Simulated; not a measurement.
**C2H5FGeO: single points with varied inputs**

How do the results and run time of C2H5FGeO respond when the settings are drawn wide?

Method: the settings change from run to run; program: unnamed code, Gaussian basis.

## Step 1: The molecule

The structure was relaxed beforehand with PBE0-D4 in a triple-zeta def2 set.

10 atoms, charge 0, spin multiplicity 1.

Atoms are counted from 1 here; the program's logs count them from 0.

Bond lengths: O1–C2 1.334 Å, O1–H6 0.963 Å, C2–F3 1.339 Å, C2–C4 1.322 Å, C4–Ge5 1.928 Å, C4–H7 1.081 Å, Ge5–H8 1.538 Å, Ge5–H9 1.538 Å, Ge5–H10 1.537 Å. Angles: C2–O1–H6 109.3°, O1–C2–F3 111.2°, O1–C2–C4 125.9°, F3–C2–C4 122.9°, C2–C4–Ge5 122.3°, C2–C4–H7 116.7°, Ge5–C4–H7 121.0°, C4–Ge5–H8 111.1°, C4–Ge5–H9 111.1°, C4–Ge5–H10 107.9°, H8–Ge5–H9 108.5°, H8–Ge5–H10 109.1°, H9–Ge5–H10 109.1°.

## Step 2: HSE06/x2c-TZVPPall

Options: D4 dispersion, relativity set to scalar, high accuracy.

in.yaml

```yaml
crystal:
  periodic: [false, false, false]
  atoms:
    - {symbol: O, position_ang: [-1.247759, 0.826214, 1.041414]}
    - {symbol: C, position_ang: [0.058397, 0.572977, 1.134963]}
    - {symbol: F, position_ang: [0.563773, 1.050845, 2.279023]}
    - {symbol: C, position_ang: [0.790912, -0.063434, 0.236417]}
    - {symbol: Ge, position_ang: [0.045746, -0.744943, -1.406214]}
    - {symbol: H, position_ang: [-1.536808, 1.302506, 1.826735]}
    - {symbol: H, position_ang: [1.840475, -0.187169, 0.465497]}
    - {symbol: H, position_ang: [-1.055211, -1.781857, -1.125981]}
    - {symbol: H, position_ang: [-0.556605, 0.389233, -2.252730]}
    - {symbol: H, position_ang: [1.180280, -1.415571, -2.196223]}
basis:
  gaussian: {orbitals: x2c-TZVPPall}
hamiltonian: {xc: {name: HSE06}, dispersion: d4, pseudopotentials: {relativity: scalar}}
accuracy: high
```

Started as:

```console
> dft run in.yaml --threads 4 --pin off --events-out ev --progress --plain --max-ram 10444MiB
```

The program printed:

```text
Functional definition: HSE06
  name "HSE06"
  cite "Heyd, Scuseria & Ernzerhof, J. Chem. Phys. 118, 8207 (2003) doi:10.1063/1.1564060"
  cite "Krukau, Vydrov, Izmaylov & Scuseria, J. Chem. Phys. 125, 224106 (2006) doi:10.1063/1.2404663"
  cite "Heyd & Scuseria, J. Chem. Phys. 120, 7274 (2004) doi:10.1063/1.1668634"
  cite "Ernzerhof & Perdew, J. Chem. Phys. 109, 3313 (1998) doi:10.1063/1.476928"
  cite "Perdew, Burke & Ernzerhof, Phys. Rev. Lett. 77, 3865 (1996) doi:10.1103/PhysRevLett.77.3865"
  parent pbe
  parameter a = 0.25
  parameter omega = 0.11/bohr
  # The whole range is PBE's own exchange, as in plane waves. The composition of these papers is wPBEh.
  exchange = pbe_x - a*pbe_x_sr(omega) + a*exact_x_sr(omega)
  correlation = pbe_c
4244 factors; integrals over basis functions are off by at most 4.8e-8 eV
109 factors; integrals over basis functions are off by at most 1.5e-9 eV
mean field evaluation 1: about -64015.3507 eV, gradient 6.3e1 eV
mean field evaluation 2: about -64008.9668 eV, gradient 7.9e1 eV
mean field evaluation 4: about -64022.5655 eV, gradient 5.6e0 eV
mean field evaluation 8: about -64022.7949 eV, gradient 8.7e-1 eV
mean field evaluation 16: about -64022.7961 eV, gradient 2.6e-4 eV
mean field -64022.79610559 eV, -2352.7943606707 hartree, gradient 2.1e-8 eV, S^2 0.000000; 0 other end points of the search recorded, 0 dependent functions left out
reference -64022.79610951 eV, -2352.7943608147 hartree; 33, 33 occupied and 209, 209 virtual orbitals, 4244 factors
Total energy: -64022.94527887 eV, -2352.7998426877 hartree
Relativity: scalar
```

Wall time 26 s (4 threads of Arm Neoverse N1, shared host); peak memory 1.7 GiB.

## Step 3: r2SCAN/pcseg-2

Options: atoms shaken by 0.08 Å, finite nuclei, D3(BJ) with three-body dispersion, high accuracy.

in.yaml

```yaml
crystal:
  periodic: [false, false, false]
  atoms:
    - {symbol: O, position_ang: [-1.326916, 0.835358, 1.052173]}
    - {symbol: C, position_ang: [0.120973, 0.510179, 1.194447]}
    - {symbol: F, position_ang: [0.632925, 1.103679, 2.296170]}
    - {symbol: C, position_ang: [0.985764, -0.084378, 0.154117]}
    - {symbol: Ge, position_ang: [0.030633, -0.631477, -1.492671]}
    - {symbol: H, position_ang: [-1.582875, 1.197917, 1.874021]}
    - {symbol: H, position_ang: [1.895153, -0.304860, 0.494622]}
    - {symbol: H, position_ang: [-1.004612, -1.712892, -1.107859]}
    - {symbol: H, position_ang: [-0.412150, 0.616827, -2.262296]}
    - {symbol: H, position_ang: [1.167322, -1.436608, -2.186857]}
basis:
  gaussian: {orbitals: pcseg-2, nuclear_model: gaussian}
hamiltonian: {xc: {name: r2SCAN}, dispersion: d3bjatm}
accuracy: high
output: {forces: true}
```

Launched as before.

The program printed (excerpt; [...] marks lines left out):

```text
Functional definition: r2SCAN
  name "r2SCAN"
  cite "Furness, Kaplan, Ning, Perdew & Sun, J. Phys. Chem. Lett. 11, 8208 (2020) doi:10.1021/acs.jpclett.0c02405"
  cite "Furness, Kaplan, Ning, Perdew & Sun, J. Phys. Chem. Lett. 11, 9248 (2020) doi:10.1021/acs.jpclett.0c03077"
  parent r2scan
[...]
4153 factors; integrals over basis functions are off by at most 2.3e-8 eV
[...]
mean field -63435.40287033 eV, -2331.2080574242 hartree, gradient 6.0e-8 eV, S^2 0.000000; 0 other end points of the search recorded, 0 dependent functions left out
[...]
reference -63435.40287144 eV, -2331.2080574649 hartree; 33, 33 occupied and 200, 200 virtual orbitals, 4153 factors
Total energy: -63435.45531618 eV, -2331.2099847737 hartree
Atom 0 at    -1.326916     0.835358     1.052173 Å, force     4.399580    -1.742790    -1.336721 eV/Å
Atom 1 at     0.120973     0.510179     1.194447 Å, force     0.448996    -0.222747    -3.689496 eV/Å
Atom 2 at     0.632925     1.103679     2.296170 Å, force    -0.606536    -0.732597    -0.425772 eV/Å
Atom 3 at     0.985764    -0.084378     0.154117 Å, force    -8.276850     2.887431     2.514560 eV/Å
Atom 4 at     0.030633    -0.631477    -1.492671 Å, force     1.354460    -0.726735     0.866520 eV/Å
Atom 5 at    -1.582875     1.197917     1.874021 Å, force    -0.378188     0.709854     1.533746 eV/Å
Atom 6 at     1.895153    -0.304860     0.494622 Å, force     3.710976    -0.716996     0.970886 eV/Å
Atom 7 at    -1.004612    -1.712892    -1.107859 Å, force    -0.144672     0.483264    -0.218405 eV/Å
Atom 8 at    -0.412150     0.616827    -2.262296 Å, force    -0.150787    -0.260585     0.037560 eV/Å
Atom 9 at     1.167322    -1.436608    -2.186857 Å, force    -0.356979     0.321902    -0.252876 eV/Å
Dipole moment:    -0.128619     0.082931     0.162842 e Å
```

It took 37 s on 4 threads of Arm Neoverse N1, shared host; peak memory 1.4 GiB.

Largest force 9.120 eV/Å, dipole 1.07 D.

## Step 4: B97/6-31G*

This run has relativity set to scalar, high accuracy.

in.yaml

```yaml
crystal:
  periodic: [false, false, false]
  atoms:
    - {symbol: O, position_ang: [-1.247759, 0.826214, 1.041414]}
    - {symbol: C, position_ang: [0.058397, 0.572977, 1.134963]}
    - {symbol: F, position_ang: [0.563773, 1.050845, 2.279023]}
    - {symbol: C, position_ang: [0.790912, -0.063434, 0.236417]}
    - {symbol: Ge, position_ang: [0.045746, -0.744943, -1.406214]}
    - {symbol: H, position_ang: [-1.536808, 1.302506, 1.826735]}
    - {symbol: H, position_ang: [1.840475, -0.187169, 0.465497]}
    - {symbol: H, position_ang: [-1.055211, -1.781857, -1.125981]}
    - {symbol: H, position_ang: [-0.556605, 0.389233, -2.252730]}
    - {symbol: H, position_ang: [1.180280, -1.415571, -2.196223]}
basis:
  gaussian: {orbitals: "6-31G*"}
hamiltonian: {xc: {name: B97}, pseudopotentials: {relativity: scalar}}
accuracy: high
output: {forces: true}
```

Launched as before.

The program printed (excerpt; [...] marks lines left out):

```text
Functional definition: B97
  name "B97"
  cite "Becke, J. Chem. Phys. 107, 8554 (1997) doi:10.1063/1.475007"
[...]
      + integral(e_c_pw_opposite_spin*poly(b97_u_opposite, cos0, cos1, cos2))
2280 factors; integrals over basis functions are off by at most 1.0e-8 eV
[...]
mean field -63900.91333397 eV, -2348.3152514286 hartree, gradient 2.1e-8 eV, S^2 0.000000; 0 other end points of the search recorded, 0 dependent functions left out
[...]
reference -63900.91333631 eV, -2348.3152515147 hartree; 33, 33 occupied and 72, 72 virtual orbitals, 2280 factors
Total energy: -63900.91333631 eV, -2348.3152515147 hartree
Relativity: scalar
Atom 0 at    -1.247759     0.826214     1.041414 Å, force    -0.552559    -0.068017    -0.375511 eV/Å
Atom 1 at     0.058397     0.572977     1.134963 Å, force    -0.033995     0.140260     0.254258 eV/Å
Atom 2 at     0.563773     1.050845     2.279023 Å, force     0.225930     0.173772     0.434453 eV/Å
Atom 3 at     0.790912    -0.063434     0.236417 Å, force     0.297314    -0.333005    -0.508095 eV/Å
Atom 4 at     0.045746    -0.744943    -1.406214 Å, force     0.023063     0.001455     0.012703 eV/Å
Atom 5 at    -1.536808     1.302506     1.826735 Å, force    -0.065561     0.156299     0.270952 eV/Å
Atom 6 at     1.840475    -0.187169     0.465497 Å, force     0.143606    -0.030301     0.005866 eV/Å
Atom 7 at    -1.055211    -1.781857    -1.125981 Å, force    -0.036047    -0.033036    -0.020057 eV/Å
Atom 8 at    -0.556605     0.389233    -2.252730 Å, force    -0.025347     0.013694    -0.044380 eV/Å
Atom 9 at     1.180280    -1.415571    -2.196223 Å, force     0.023596    -0.021121    -0.030188 eV/Å
Dipole moment:    -0.116181     0.180549     0.294845 e Å
```

Run time: 21 s. Hardware: 4 threads of Arm Neoverse N1, shared host; peak memory 0.68 GiB.

Largest force 0.676 eV/Å, dipole 1.75 D.

## Step 5: BLYP/cc-pVTZ

This run has high accuracy.

Edit in.yaml of step 4 so:

```diff
@@ -14,5 +14,4 @@
 basis:
-  gaussian: {orbitals: "6-31G*"}
-hamiltonian: {xc: {name: B97}, pseudopotentials: {relativity: scalar}}
+  gaussian: {orbitals: cc-pVTZ}
+hamiltonian: {xc: {name: BLYP}}
 accuracy: high
-output: {forces: true}
```

Same command.

The program printed:

```text
Functional definition: BLYP
  name "BLYP"
  cite "Becke, Phys. Rev. A 38, 3098 (1988) doi:10.1103/PhysRevA.38.3098"
  cite "Lee, Yang & Parr, Phys. Rev. B 37, 785 (1988) doi:10.1103/PhysRevB.37.785"
  parameter beta = 0.0042
  parameter a = 0.04918
  parameter b = 0.132
  parameter c = 0.2533
  parameter d = 0.349
  exchange = b88_x(beta = beta)
  correlation = lyp_c(a = a, b = b, c = c, d = d)
4097 factors; integrals over basis functions are off by at most 1.1e-8 eV
mean field evaluation 1: about -63428.7221 eV, gradient 7.9e1 eV
mean field evaluation 2: about -63407.7409 eV, gradient 1.2e2 eV
mean field evaluation 4: about -63440.1055 eV, gradient 1.3e1 eV
mean field evaluation 8: about -63440.3816 eV, gradient 3.2e-1 eV
mean field evaluation 16: about -63440.3778 eV, gradient 1.4e-4 eV
mean field -63440.37782488 eV, -2331.3908836316 hartree, gradient 3.5e-8 eV, S^2 0.000000; 0 other end points of the search recorded, 0 dependent functions left out
reference -63440.37788315 eV, -2331.3908857732 hartree; 33, 33 occupied and 200, 200 virtual orbitals, 4097 factors
Total energy: -63440.37788315 eV, -2331.3908857732 hartree
```

It took 20 s on 4 threads of Arm Neoverse N1, shared host; peak memory 1.4 GiB.

## Step 6: wB97M-V/STO-3G

Set apart from the defaults: atoms shaken by 0.03 Å, a grid of angular degree 11.

in.yaml

```yaml
crystal:
  periodic: [false, false, false]
  atoms:
    - {symbol: O, position_ang: [-1.292142, 0.809462, 1.020621]}
    - {symbol: C, position_ang: [0.036618, 0.568087, 1.192606]}
    - {symbol: F, position_ang: [0.563250, 1.024774, 2.282757]}
    - {symbol: C, position_ang: [0.823666, -0.103671, 0.246100]}
    - {symbol: Ge, position_ang: [0.043073, -0.738886, -1.419080]}
    - {symbol: H, position_ang: [-1.561553, 1.288812, 1.805362]}
    - {symbol: H, position_ang: [1.863231, -0.230912, 0.500814]}
    - {symbol: H, position_ang: [-1.045157, -1.774007, -1.102224]}
    - {symbol: H, position_ang: [-0.555165, 0.379991, -2.180744]}
    - {symbol: H, position_ang: [1.161024, -1.383055, -2.214396]}
basis:
  gaussian: {orbitals: STO-3G, final_grid: {core_spheres: 5, valence_spheres: 4, degree: 11}}
hamiltonian: {xc: {name: wB97M-V}}
output: {forces: true}
```

The command is unchanged.

The program printed (excerpt; [...] marks lines left out):

```text
Functional definition: wB97M-V
  name "wB97M-V"
  cite "Mardirossian & Head-Gordon, J. Chem. Phys. 144, 214110 (2016) doi:10.1063/1.4952647"
  cite "Becke, J. Chem. Phys. 107, 8554 (1997) doi:10.1063/1.475007"
  cite "Vydrov & Van Voorhis, J. Chem. Phys. 133, 244103 (2010) doi:10.1063/1.3521275"
  # Of w^i u^j: cxij and so on, Table III.
[...]
  gx(w, u) = 1 - cx + cx01*u + cx10*w
  gss(w, u) = css00 + css04*u^4 + css10*w + css20*w^2 + css43*w^4*u^3
  gos(w, u) = cos00 + cos10*w + (cos20 + cos21*u)*w^2 + (cos60 + cos61*u)*w^6
[...]
      + integral(e_c_pw_mod_opposite_spin*gos(b97_w_opposite, b97_u_opposite)) + vv10(b, c)
542 factors; integrals over basis functions are off by at most 3.7e-5 eV
170 factors; integrals over basis functions are off by at most 9.9e-7 eV
[...]
Atom 0 at    -1.292142     0.809462     1.020621 Å, force    -1.191477    -1.468180    -3.323820 eV/Å
Atom 1 at     0.036618     0.568087     1.192606 Å, force     2.937149    -3.605449    -5.745611 eV/Å
Atom 2 at     0.563250     1.024774     2.282757 Å, force     1.448558     1.845730     4.268327 eV/Å
Atom 3 at     0.823666    -0.103671     0.246100 Å, force    -3.560274     0.787522    -0.215161 eV/Å
Atom 4 at     0.043073    -0.738886    -1.419080 Å, force     0.323991    -0.470636     0.647689 eV/Å
Atom 5 at    -1.561553     1.288812     1.805362 Å, force    -1.085814     1.880548     3.058542 eV/Å
Atom 6 at     1.863231    -0.230912     0.500814 Å, force     0.495073    -0.084759     0.047030 eV/Å
Atom 7 at    -1.045157    -1.774007    -1.102224 Å, force     1.642771     1.532872    -0.581999 eV/Å
Atom 8 at    -0.555165     0.379991    -2.180744 Å, force     0.654471    -1.275721     0.820515 eV/Å
Atom 9 at     1.161024    -1.383055    -2.214396 Å, force    -1.664448     0.858074     1.024489 eV/Å
Dipole moment:    -0.124078     0.194579     0.298720 e Å
```

Run time: 2.9 s. Hardware: 4 threads of Arm Neoverse N1, shared host.

Largest force 7.392 eV/Å, dipole 1.81 D.

(Part 1 of 2 ends here.)
